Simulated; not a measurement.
# Cu(CNMe)Cl (C2H3ClCuN): the relaxed shape and its frontier levels

Aim: characterise Cu(CNMe)Cl (C2H3ClCuN) as a singlet: its structure, frontier levels and distribution of charge.

Method: RKS PBE0-D4/def2-TZVP; program: unnamed code, Gaussian basis.

The runs, in order: a search for the lowest solution at PBE0-D4/def2-SVP; a single point at PBE0-D4/def2-TZVP.

1 further run of the same task is left out (set aside as unsound or not needed).

**1. The relaxed structure**

The geometry is that of the singlet, from an earlier relaxation (B3LYP-D4/def2-SVP).

8 atoms, charge 0, spin multiplicity 1.

Atoms are counted from 1 here; the program's logs count them from 0.

Bond lengths: C1–Cu4 1.832 Å, C1–N5 1.168 Å, C2–N5 1.415 Å, C2–H6 1.101 Å, C2–H7 1.101 Å, C2–H8 1.101 Å, Cl3–Cu4 2.109 Å. Angles: Cu4–C1–N5 180.0°, N5–C2–H6 109.9°, N5–C2–H7 109.9°, N5–C2–H8 109.9°, H6–C2–H7 109.1°, H6–C2–H8 109.1°, H7–C2–H8 109.1°, C1–Cu4–Cl3 180.0°, C1–N5–C2 180.0°.

As a file:

```xyz
8

C    -0.0022    0.0032   -0.8559
C     0.0044   -0.0069    1.7263
Cl   -0.0121    0.0194   -4.7962
Cu   -0.0070    0.0108   -2.6877
N     0.0009   -0.0015    0.3118
H     0.2895    0.9868    2.1037
H     0.7251   -0.7520    2.0960
H    -0.9986   -0.2598    2.1021
```

No spin-orbit coupling is included.

Bonds by kind at the end (by distance):

```csv
bond,count,shortest (Å),longest (Å)
C–N,2,1.168,1.415
C–Cu,1,1.832,1.832
Cl–Cu,1,2.109,2.109
C–H,3,1.101,1.101
```

**2. Searching for the lowest solution, PBE0-D4/def2-SVP**

start.molden holds the orbitals of an earlier run on this state, given as this run's starting guess.

in.yaml reads:

```yaml
crystal:
  periodic: [false, false, false]
  atoms:
    - {symbol: C, position_ang: [-0.002190, 0.003245, -0.855877]}
    - {symbol: C, position_ang: [0.004408, -0.006924, 1.726252]}
    - {symbol: Cl, position_ang: [-0.012138, 0.019434, -4.796243]}
    - {symbol: Cu, position_ang: [-0.006954, 0.010781, -2.687673]}
    - {symbol: N, position_ang: [0.000909, -0.001487, 0.311762]}
    - {symbol: H, position_ang: [0.289467, 0.986785, 2.103685]}
    - {symbol: H, position_ang: [0.725062, -0.751987, 2.096001]}
    - {symbol: H, position_ang: [-0.998565, -0.259848, 2.102084]}
basis:
  gaussian: {orbitals: def2-SVP, initial_orbitals: start.molden}
hamiltonian: {xc: pbe0, dispersion: d4}
output: {orbitals: {seedname: orbitals}}
```

The run is started by

```console
dft run in.yaml --threads 2 --pin off --events-out ev --progress --plain --max-ram 4352MiB
```

Log:

```text
Functional definition: PBE0
  name "PBE0"
  cite "Adamo & Barone, J. Chem. Phys. 110, 6158 (1999) doi:10.1063/1.478522"
  cite "Perdew, Burke & Ernzerhof, Phys. Rev. Lett. 77, 3865 (1996) doi:10.1103/PhysRevLett.77.3865"
  parent pbe
  parameter a = 0.25
  parameter kappa = 0.804
  parameter beta = 0.06672455060314922
  exchange = (1 - a)*pbe_x(kappa = kappa, mu = beta*pi^2/3) + a*exact_x
  correlation = pbe_c(beta = beta)
1100 factors; integrals over basis functions are off by at most 1.0e-3 eV
mean field evaluation 1: about -60679.3420 eV, gradient 1.6e2 eV
mean field evaluation 2: about -60714.8082 eV, gradient 6.0e1 eV
mean field evaluation 4: about -60749.0684 eV, gradient 6.4e0 eV
mean field evaluation 8: about -60749.5893 eV, gradient 1.8e-3 eV
mean field evaluation 16: about -60749.2949 eV, gradient 4.8e0 eV
mean field -60749.58928507 eV, -2232.5062286759 hartree, gradient 3.3e-5 eV, S^2 0.000000; 1 other end points of the search recorded, 0 dependent functions left out
reference -60749.58932774 eV, -2232.5062302439 hartree; 34, 34 occupied and 72, 72 virtual orbitals, 1100 factors
Total energy: -60749.72160780 eV, -2232.5110914465 hartree
```

It took 3.6 s on 2 threads of Arm Neoverse V1, shared host.

HOMO -6.43 eV, LUMO -0.98 eV.

**3. Single point, PBE0-D4/def2-TZVP**

in.yaml: that of step 2 with these lines changed.

```diff
@@ -12,4 +12,5 @@
 basis:
-  gaussian: {orbitals: def2-SVP, initial_orbitals: start.molden}
+  gaussian: {orbitals: def2-TZVP, initial_orbitals: start.molden}
 hamiltonian: {xc: pbe0, dispersion: d4}
+scf: {omitted_lower_state_checks: [starts]}
 output: {orbitals: {seedname: orbitals}}
```

The command is unchanged.

Log:

```text
Functional definition: PBE0
  name "PBE0"
  cite "Adamo & Barone, J. Chem. Phys. 110, 6158 (1999) doi:10.1063/1.478522"
  cite "Perdew, Burke & Ernzerhof, Phys. Rev. Lett. 77, 3865 (1996) doi:10.1103/PhysRevLett.77.3865"
  parent pbe
  parameter a = 0.25
  parameter kappa = 0.804
  parameter beta = 0.06672455060314922
  exchange = (1 - a)*pbe_x(kappa = kappa, mu = beta*pi^2/3) + a*exact_x
  correlation = pbe_c(beta = beta)
these checks for a lower state are left out or cut short: starts
1457 factors; their error is unknown
mean field evaluation 1: about -60760.9401 eV, gradient 1.6e2 eV
mean field evaluation 2: about -60764.3698 eV, gradient 4.9e0 eV
mean field evaluation 4: about -60764.5485 eV, gradient 4.4e-1 eV
mean field evaluation 8: about -60764.5488 eV, gradient 1.2e-5 eV
mean field -60764.54875862 eV, -2233.0559791888 hartree, gradient 1.2e-5 eV, S^2 0.000000; 0 other end points of the search recorded, 0 dependent functions left out
reference -60764.54879462 eV, -2233.0559805118 hartree; 34, 34 occupied and 159, 159 virtual orbitals, 1457 factors
Total energy: -60764.68107468 eV, -2233.0608417144 hartree
Checks for a lower state left out: starts
```

Wall time 5.5 s (2 threads of Arm Neoverse V1, shared host).

From the report: HOMO -6.89 eV, LUMO -1.21 eV.

Mulliken charges, from this run's orbitals:

```csv
atom,value (e)
C1,-0.23
C2,-0.27
Cl3,-0.41
Cu4,0.29
N5,0.09
H6,0.18
H7,0.18
H8,0.18
```

Largest Mayer bond orders: C1–N5 2.29; Cl3–Cu4 1.01; C2–H6 0.95; C2–H7 0.95; C2–H8 0.95; C2–N5 0.92; C1–Cu4 0.79.

**4. Results**

| quantity | value |
| --- | --- |
| point group | C3v |
| near neighbours of the metal | C 1.83, Cl 2.11 Å |
| HOMO, LUMO at PBE0-D4/def2-TZVP | -6.89, -1.21 eV |
| charge on the metal (Mulliken, PBE0-D4/def2-TZVP) | +0.29 e |

In words: The metal has 2 near neighbours by the distance rule, from 1.83 to 2.11 Å. No usable vibrations, so a minimum isn't proven. Whether this spin is the lowest isn't tested here.
